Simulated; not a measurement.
# C₄H₅NO₂: a spread of methods and bases, part 2 of 2

Gaussian basis; the settings change from run to run.

## Step 7: MP2/def2-mTZVPP

File in.yaml:

```yaml
crystal:
  periodic: [false, false, false]
  atoms:
    - {symbol: C, position_ang: [-0.158347, -2.002494, 0.389730]}
    - {symbol: O, position_ang: [0.168022, -0.612608, 0.426795]}
    - {symbol: C, position_ang: [-0.337470, 0.117129, -0.555956]}
    - {symbol: O, position_ang: [-1.026105, -0.298041, -1.444370]}
    - {symbol: C, position_ang: [0.055196, 1.581091, -0.460057]}
    - {symbol: C, position_ang: [0.817099, 1.964509, 0.712983]}
    - {symbol: N, position_ang: [1.418646, 2.293511, 1.634241]}
    - {symbol: H, position_ang: [0.210297, -2.453277, -0.531975]}
    - {symbol: H, position_ang: [0.331089, -2.440926, 1.255347]}
    - {symbol: H, position_ang: [-1.238496, -2.138887, 0.446819]}
    - {symbol: H, position_ang: [-0.865042, 2.168257, -0.511634]}
    - {symbol: H, position_ang: [0.625112, 1.821746, -1.361912]}
basis:
  gaussian: {orbitals: def2-mTZVPP}
hamiltonian: {xc: {name: HF}}
correlation: {method: mp2}
output: {forces: true}
```

Launch:

```bash
$ dft run in.yaml --threads 2 --pin off --events-out ev --progress --plain --max-ram 32768MiB --backend cpu
```

What it wrote, cut to the lines that bear on the results:

```text
Functional definition: HF
  name "HF"
  cite "Fock, Z. Phys. 61, 126 (1930) doi:10.1007/BF01340294"
  parent pbe
[...]
1588 factors; integrals over basis functions are off by at most 1.1e-3 eV
[...]
mean field -9760.24246267 eV, -358.6822947731 hartree, gradient 1.2e-6 eV, S^2 0.000000; 0 other end points of the search recorded, 0 dependent functions left out
7 core orbitals not correlated: weight in the atoms' cores, before any rotation towards them, 1.000 or more for the frozen orbitals, at most 0.000 for the correlated occupied ones
reference -9760.24246267 eV, -358.6822947731 hartree; 19, 19 occupied and 147, 147 virtual orbitals, 1588 factors
second order -30.73168932 eV of doubles, -0.00000000 eV of singles
[...]
Total energy: -9790.97415199 eV, -359.8116635248 hartree
Atom 0 at    -0.158347    -2.002494     0.389730 Å, force    -0.163712    -0.655335    -0.032615 eV/Å
[...]
Atom 2 at    -0.337470     0.117129    -0.555956 Å, force     0.366409     0.666001     0.343545 eV/Å
Atom 3 at    -1.026105    -0.298041    -1.444370 Å, force    -0.744873    -0.453926    -0.956030 eV/Å
Atom 4 at     0.055196     1.581091    -0.460057 Å, force    -0.112386     0.214553    -0.311659 eV/Å
Atom 5 at     0.817099     1.964509     0.712983 Å, force    -1.190301    -0.711343    -1.789905 eV/Å
Atom 6 at     1.418646     2.293511     1.634241 Å, force     1.319006     0.713581     2.018046 eV/Å
Atom 7 at     0.210297    -2.453277    -0.531975 Å, force    -0.015345     0.066850     0.081865 eV/Å
Atom 8 at     0.331089    -2.440926     1.255347 Å, force    -0.034552     0.071012    -0.074326 eV/Å
Atom 9 at    -1.238496    -2.138887     0.446819 Å, force     0.097560     0.042236     0.004789 eV/Å
Atom 10 at    -0.865042     2.168257    -0.511634 Å, force     0.068103    -0.061758     0.021209 eV/Å
Atom 11 at     0.625112     1.821746    -1.361912 Å, force    -0.034092    -0.034891     0.083180 eV/Å
Dipole moment:    -0.214790    -0.361511    -0.296364 e Å
```

It took 11 s on 2 threads of AMD EPYC 7R13, shared host; peak memory 0.59 GiB.

Largest force 2.514 eV/Å, dipole 2.47 D.

## Step 8: revPBE/def2-SVPD

Set apart from the defaults: atoms shaken by 0.08 Å, a point charge of 1.00 e beside it, D3(BJ) dispersion, relativity set to none.

File in.yaml:

```yaml
crystal:
  periodic: [false, false, false]
  atoms:
    - {symbol: C, position_ang: [-0.208940, -1.919673, 0.314810]}
    - {symbol: O, position_ang: [0.186772, -0.865359, 0.438355]}
    - {symbol: C, position_ang: [-0.365020, 0.033929, -0.537238]}
    - {symbol: O, position_ang: [-0.879997, -0.376845, -1.498614]}
    - {symbol: C, position_ang: [-0.143533, 1.606929, -0.580906]}
    - {symbol: C, position_ang: [0.747977, 1.921569, 0.677053]}
    - {symbol: N, position_ang: [1.463161, 2.217751, 1.731304]}
    - {symbol: H, position_ang: [0.205983, -2.391929, -0.526330]}
    - {symbol: H, position_ang: [0.352929, -2.296761, 1.286758]}
    - {symbol: H, position_ang: [-1.200723, -2.213708, 0.443289]}
    - {symbol: H, position_ang: [-0.727177, 2.166508, -0.539361]}
    - {symbol: H, position_ang: [0.453942, 1.931999, -1.327034]}
basis:
  gaussian: {orbitals: def2-SVPD, point_charges: [{charge: 1.00, position_ang: [4.028, 0.238, -0.086]}]}
hamiltonian: {xc: {name: revPBE}, dispersion: d3bj, pseudopotentials: {relativity: none}}
```

Launched as before.

What it wrote:

```text
Functional definition: revPBE
  name "revPBE"
  cite "Zhang & Yang, Phys. Rev. Lett. 80, 890 (1998) doi:10.1103/PhysRevLett.80.890"
  cite "Perdew, Burke & Ernzerhof, Phys. Rev. Lett. 77, 3865 (1996) doi:10.1103/PhysRevLett.77.3865"
  parameter kappa = 1.245
  parameter beta = 0.06672455060314922
  exchange = pbe_x(kappa = kappa, mu = beta*pi^2/3)
  correlation = pbe_c(beta = beta)
1541 factors; their error is unknown
mean field evaluation 1: about -9782.0391 eV, gradient 8.3e1 eV
mean field evaluation 2: about -9737.0664 eV, gradient 1.7e2 eV
mean field evaluation 4: about -9794.7445 eV, gradient 2.4e1 eV
mean field evaluation 8: about -9795.9253 eV, gradient 6.0e-1 eV
mean field evaluation 16: about -9795.8358 eV, gradient 1.1e-3 eV
mean field -9795.83580942 eV, -359.9903261402 hartree, gradient 8.4e-5 eV, S^2 0.000000; 0 other end points of the search recorded, 0 dependent functions left out
reference -9795.83587801 eV, -359.9903286607 hartree; 26, 26 occupied and 160, 160 virtual orbitals, 1541 factors
Total energy: -9796.45750340 eV, -360.0131729726 hartree
```

Run time: 3.2 s. Hardware: 2 threads of AMD EPYC 7R13, shared host.

## Step 9: r2SCAN/cc-pVDZ

This run has unrestricted orbitals, D3(BJ) with three-body dispersion.

File in.yaml:

```yaml
crystal:
  periodic: [false, false, false]
  atoms:
    - {symbol: C, position_ang: [-0.158347, -2.002494, 0.389730]}
    - {symbol: O, position_ang: [0.168022, -0.612608, 0.426795]}
    - {symbol: C, position_ang: [-0.337470, 0.117129, -0.555956]}
    - {symbol: O, position_ang: [-1.026105, -0.298041, -1.444370]}
    - {symbol: C, position_ang: [0.055196, 1.581091, -0.460057]}
    - {symbol: C, position_ang: [0.817099, 1.964509, 0.712983]}
    - {symbol: N, position_ang: [1.418646, 2.293511, 1.634241]}
    - {symbol: H, position_ang: [0.210297, -2.453277, -0.531975]}
    - {symbol: H, position_ang: [0.331089, -2.440926, 1.255347]}
    - {symbol: H, position_ang: [-1.238496, -2.138887, 0.446819]}
    - {symbol: H, position_ang: [-0.865042, 2.168257, -0.511634]}
    - {symbol: H, position_ang: [0.625112, 1.821746, -1.361912]}
basis:
  gaussian: {orbitals: cc-pVDZ}
magnetization: {spin_polarized: true, initial_magnetization: 0}
hamiltonian: {xc: {name: r2SCAN}, dispersion: d3bjatm}
```

Same command.

What it wrote:

```text
Functional definition: r2SCAN
  name "r2SCAN"
  cite "Furness, Kaplan, Ning, Perdew & Sun, J. Phys. Chem. Lett. 11, 8208 (2020) doi:10.1021/acs.jpclett.0c02405"
  cite "Furness, Kaplan, Ning, Perdew & Sun, J. Phys. Chem. Lett. 11, 9248 (2020) doi:10.1021/acs.jpclett.0c03077"
  parent r2scan
  parameter k0 = 0.174
  parameter k1 = 0.065
  parameter a1 = 4.9479
  exchange = r2scan_x(k0 = k0, k1 = k1, a1 = a1)
  correlation = r2scan_c
1478 factors; their error is unknown
mean field evaluation 1: about -9800.0098 eV, gradient 4.5e1 eV
mean field evaluation 2: about -9784.9709 eV, gradient 7.6e1 eV
mean field evaluation 4: about -9808.3419 eV, gradient 5.1e0 eV
mean field evaluation 8: about -9808.4428 eV, gradient 7.7e-2 eV
mean field evaluation 16: about -9808.3893 eV, gradient 1.3e-4 eV
mean field -9808.38927771 eV, -360.4516575909 hartree, gradient 1.4e-5 eV, S^2 0.000000; 0 other end points of the search recorded, 0 dependent functions left out
reference -9808.38928718 eV, -360.4516579387 hartree; 26, 26 occupied and 97, 97 virtual orbitals, 1478 factors
Total energy: -9808.45961124 eV, -360.4542423005 hartree
```

Run time: 6 s. Hardware: 2 threads of AMD EPYC 7R13, shared host.

⟨S²⟩ 0.000.

## Step 10: rPW86-PBE/cc-pVDZ

Set apart from the defaults: multiplicity 3, restricted open-shell orbitals, D4 dispersion.

Changes to in.yaml since step 9:

```diff
@@ -17,3 +17,4 @@
   gaussian: {orbitals: cc-pVDZ}
-magnetization: {spin_polarized: true, initial_magnetization: 0}
-hamiltonian: {xc: {name: r2SCAN}, dispersion: d3bjatm}
+magnetization: {spin_polarized: false, initial_magnetization: 2}
+hamiltonian: {xc: {name: rPW86-PBE}, dispersion: d4}
+output: {forces: true}
```

The command is unchanged.

What it wrote, cut to the lines that bear on the results:

```text
Functional definition: rPW86-PBE
  name "rPW86-PBE"
  cite "Murray, Lee & Langreth, J. Chem. Theory Comput. 5, 2754 (2009) doi:10.1021/ct900365q"
  cite "Perdew, Burke & Ernzerhof, Phys. Rev. Lett. 77, 3865 (1996) doi:10.1103/PhysRevLett.77.3865"
  parent pbe
[...]
1478 factors; their error is unknown
[...]
mean field -9827.92969199 eV, -361.1697545706 hartree, gradient 4.9e-6 eV, S^2 2.000000; 7 other end points of the search recorded, 0 dependent functions left out
[...]
reference -9827.92978925 eV, -361.1697581447 hartree; 27, 25 occupied and 96, 98 virtual orbitals, 1478 factors
Total energy: -9828.19700789 eV, -361.1795782489 hartree
Atom 0 at    -0.158347    -2.002494     0.389730 Å, force     0.126720     0.256865     0.099695 eV/Å
Atom 1 at     0.168022    -0.612608     0.426795 Å, force     1.429794    -2.397644     2.815086 eV/Å
Atom 2 at    -0.337470     0.117129    -0.555956 Å, force     4.290705     5.479734     4.948702 eV/Å
Atom 3 at    -1.026105    -0.298041    -1.444370 Å, force    -5.256964    -3.123557    -6.837069 eV/Å
Atom 4 at     0.055196     1.581091    -0.460057 Å, force    -0.342329    -0.329733    -0.470535 eV/Å
Atom 5 at     0.817099     1.964509     0.712983 Å, force    -1.782919    -1.440288    -2.459625 eV/Å
Atom 6 at     1.418646     2.293511     1.634241 Å, force     1.730239     0.984111     2.614024 eV/Å
Atom 7 at     0.210297    -2.453277    -0.531975 Å, force     0.237166    -0.420300    -0.490516 eV/Å
Atom 8 at     0.331089    -2.440926     1.255347 Å, force     0.223694    -0.234715     0.402046 eV/Å
Atom 9 at    -1.238496    -2.138887     0.446819 Å, force    -0.651166    -0.223562     0.094950 eV/Å
Atom 10 at    -0.865042     2.168257    -0.511634 Å, force    -0.559330     0.807758    -0.024333 eV/Å
Atom 11 at     0.625112     1.821746    -1.361912 Å, force     0.554390     0.641331    -0.692426 eV/Å
Dipole moment:    -0.240881    -0.374075    -0.301908 e Å
```

Run time: 28 s. Hardware: 2 threads of AMD EPYC 7R13, shared host.

Largest force 9.173 eV/Å, dipole 2.58 D.

## Step 11: All runs side by side

```
            level  charge  multiplicity              geometry  functions  energy (eV)   time
    B97/6-31++G**       0             1               relaxed        163    -9810.157   33 s
   BLYP/def2-TZVP       1             2               relaxed        247    -9804.703   21 s
r2SCAN0/def2-TZVP       0             1                shaken        247    -9802.039  7.5 s
  wB97X/6-31++G**       0             1  scaled, point charge        163    -9796.444  4.9 s
    SPW92/pcseg-2       1             2                scaled        280    -9725.424   27 s
  MP2/def2-mTZVPP       0             1               relaxed        173    -9790.974   11 s
 revPBE/def2-SVPD       0             1  shaken, point charge        186    -9796.458  3.2 s
   r2SCAN/cc-pVDZ       0             1               relaxed        123    -9808.460    6 s
rPW86-PBE/cc-pVDZ       0             3               relaxed        123    -9828.197   28 s
```

## Step 12: What came out

This closing draws on all 2 parts.

```
                                         quantity                    value
                                             runs                        9
                                         quickest  revPBE/def2-SVPD, 3.2 s
                                          slowest      B97/6-31++G**, 33 s
spread of total energies, same state and geometry                  19.2 eV
                  dipole, same state and geometry           2.43 to 2.47 D
```

Run time spans a factor of 10, from revPBE/def2-SVPD to B97/6-31++G**. The jobs differ in tasks and options as well as level. Total energies at one charge and spin differ by 19 eV between levels, so only differences within one level mean anything. At the PBE0-D4/def2-TZVP geometry and in the same state, runs without warnings or point charges leave forces up to 2.51 eV/Å (MP2/def2-mTZVPP).
